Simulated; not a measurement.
Molecular dynamics of Sn$_{2}$ClF$_{3}$

Input file:

```yaml
accuracy: low
crystal:
  lattice:
    - [7.95216, 0.0, 0.0]
    - [0.0, 7.95216, 0.0]
    - [0.0, 0.0, 7.95216]
  atoms:
    - { symbol: Sn, position: [0.15954051, 0.95359785, 0.34312896] }
    - { symbol: Sn, position: [0.34109092, 0.15047677, 0.85281043] }
    - { symbol: Sn, position: [0.80249128, 0.3498185, 0.12414857] }
    - { symbol: Sn, position: [0.65121657, 0.5685441, 0.66599867] }
    - { symbol: Sn, position: [0.60869469, 0.01412838, 0.45384442] }
    - { symbol: Sn, position: [0.17820801, 0.48836853, 0.56891871] }
    - { symbol: Sn, position: [0.42403218, 0.59261546, 0.09686767] }
    - { symbol: Sn, position: [0.88804888, 0.91209008, 0.89287249] }
    - { symbol: Cl, position: [0.1668809, 0.30566493, 0.23670678] }
    - { symbol: Cl, position: [0.68738435, 0.66364463, 0.31372474] }
    - { symbol: Cl, position: [0.67949985, 0.20868436, 0.80974963] }
    - { symbol: Cl, position: [0.3542285, 0.76382889, 0.76317685] }
    - { symbol: F, position: [0.40746631, 0.96125799, 0.2272879] }
    - { symbol: F, position: [0.95725639, 0.5898209, 0.68047056] }
    - { symbol: F, position: [0.51118582, 0.32448699, 0.11952075] }
    - { symbol: F, position: [0.07337424, 0.11940413, 0.78603126] }
    - { symbol: F, position: [0.38109742, 0.11759597, 0.58204668] }
    - { symbol: F, position: [0.72640125, 0.27659012, 0.40727787] }
    - { symbol: F, position: [0.67430524, 0.6300514, 0.95495991] }
    - { symbol: F, position: [0.84001937, 0.07045817, 0.11220378] }
    - { symbol: F, position: [0.72125898, 0.84589178, 0.66185532] }
    - { symbol: F, position: [0.16954643, 0.6752422, 0.36024255] }
    - { symbol: F, position: [0.32588558, 0.41051335, 0.79727614] }
    - { symbol: F, position: [0.08801615, 0.90204143, 0.08945878] }
basis:
  ecutwfc: 420.0
kpoints:
  mp_grid: { grid: [1, 1, 1] }
hamiltonian:
  xc: pbesol
scf:
  occupations: { method: fermi_dirac, width: 0.05 }
  lower_state_search: "off"
md:
  timestep: 2
  n_steps: 200
  ensemble: nvt_langevin
  temperature: 1120.0
  initial_velocities: maxwell_boltzmann
  seed: 876771
  friction: 0.02
```

Launched with:

```bash
$ dft run input.yaml --threads 1 --pin off --max-ram 3072MiB --backend cpu --events-out ev --progress --plain --runs-dir out
```

It goes on from the last frame of an earlier run, with new velocities.

Output, in part (step lines):

```
md step     0: t =     0.00 fs  T =  1073.3 K  F+E_penalty+E_count = -61457.18854435 eV  E_kin = 3.329738 eV  (11 SCF iters)
md step     1: t =     2.00 fs  T =  1173.7 K  F+E_penalty+E_count = -61457.18152598 eV  E_kin = 3.641132 eV  (9 SCF iters)
md step     2: t =     4.00 fs  T =  1261.7 K  F+E_penalty+E_count = -61457.16679878 eV  E_kin = 3.914149 eV  (9 SCF iters)
md step     3: t =     6.00 fs  T =  1321.6 K  F+E_penalty+E_count = -61457.13008472 eV  E_kin = 4.100026 eV  (9 SCF iters)
md step     4: t =     8.00 fs  T =  1308.0 K  F+E_penalty+E_count = -61457.06760972 eV  E_kin = 4.057775 eV  (9 SCF iters)
md step     5: t =    10.00 fs  T =  1352.0 K  F+E_penalty+E_count = -61456.98891062 eV  E_kin = 4.194286 eV  (7 SCF iters)
md step     6: t =    12.00 fs  T =  1202.8 K  F+E_penalty+E_count = -61456.89850048 eV  E_kin = 3.731297 eV  (7 SCF iters)
md step     7: t =    14.00 fs  T =  1108.9 K  F+E_penalty+E_count = -61456.80462103 eV  E_kin = 3.440030 eV  (7 SCF iters)
[... lines left out ...]
md step   200: t =   400.00 fs  T =  1200.3 K  F+E_penalty+E_count = -61455.37564336 eV  E_kin = 3.723647 eV  (9 SCF iters)
```

The steps, from the saved trajectory:

```
time (fs)  T (K)  potential energy less start (eV)
      0.0   1073                             0.000
     12.0   1203                             0.290
     24.0   1024                             0.571
     36.0   1032                             0.817
     48.0   1129                             1.030
     60.0   1064                             0.669
     72.0    728                             0.782
     84.0    709                             1.186
     96.0    788                             1.564
    108.0    940                             1.402
    120.0   1070                             1.131
    132.0   1030                             1.437
    144.0   1230                             1.454
    156.0   1128                             1.806
    168.0    820                             2.196
    180.0    949                             1.860
    192.0   1056                             1.548
    204.0   1041                             1.772
    216.0    950                             1.761
    228.0   1187                             1.428
    240.0    993                             1.656
    252.0    727                             1.956
    264.0   1068                             1.548
    276.0    957                             1.464
    288.0   1223                             1.457
    300.0   1007                             1.544
    312.0   1053                             1.717
    324.0   1128                             1.699
    336.0   1088                             1.493
    348.0    997                             1.402
    360.0   1228                             1.372
    372.0   1130                             1.524
    384.0   1544                             1.388
    396.0   1334                             1.670
```

All steps were run. A run of 0.4 ps of so small a system gives no equilibrium averages. Limits of this set-up: coarse k mesh, low accuracy level.

Mean squared displacements from the first frame to the last, about the centre of mass: Sn 0.13 Å², Cl 0.94 Å², F 0.48 Å².

Last frame:

```xyz
24
Lattice="7.9522 0.0000 0.0000 0.0000 7.9522 0.0000 0.0000 0.0000 7.9522" Properties=species:S:1:pos:R:3
Sn 0.817 7.708 2.795
Sn 2.513 1.545 6.763
Sn 6.522 3.290 0.920
Sn 5.068 4.529 4.931
Sn 4.428 0.278 3.416
Sn 1.060 4.140 4.857
Sn 3.594 4.984 0.747
Sn 6.816 7.812 7.328
Cl 1.229 3.144 1.918
Cl 6.455 5.420 2.626
Cl 5.283 1.581 6.034
Cl 1.327 6.703 5.916
F 2.779 7.888 1.434
F 7.125 4.788 5.585
F 4.324 3.051 1.070
F 0.119 1.537 6.435
F 2.810 1.084 4.551
F 6.213 2.377 2.838
F 4.635 5.016 7.010
F 5.710 0.659 1.048
F 4.803 6.697 4.994
F 2.089 6.067 3.261
F 2.155 3.656 6.776
F 0.532 6.668 1.094
```

Time of the run: 17 min on 1 thread of Arm Neoverse V1, with other jobs on the host, peak memory 0.6 GiB.
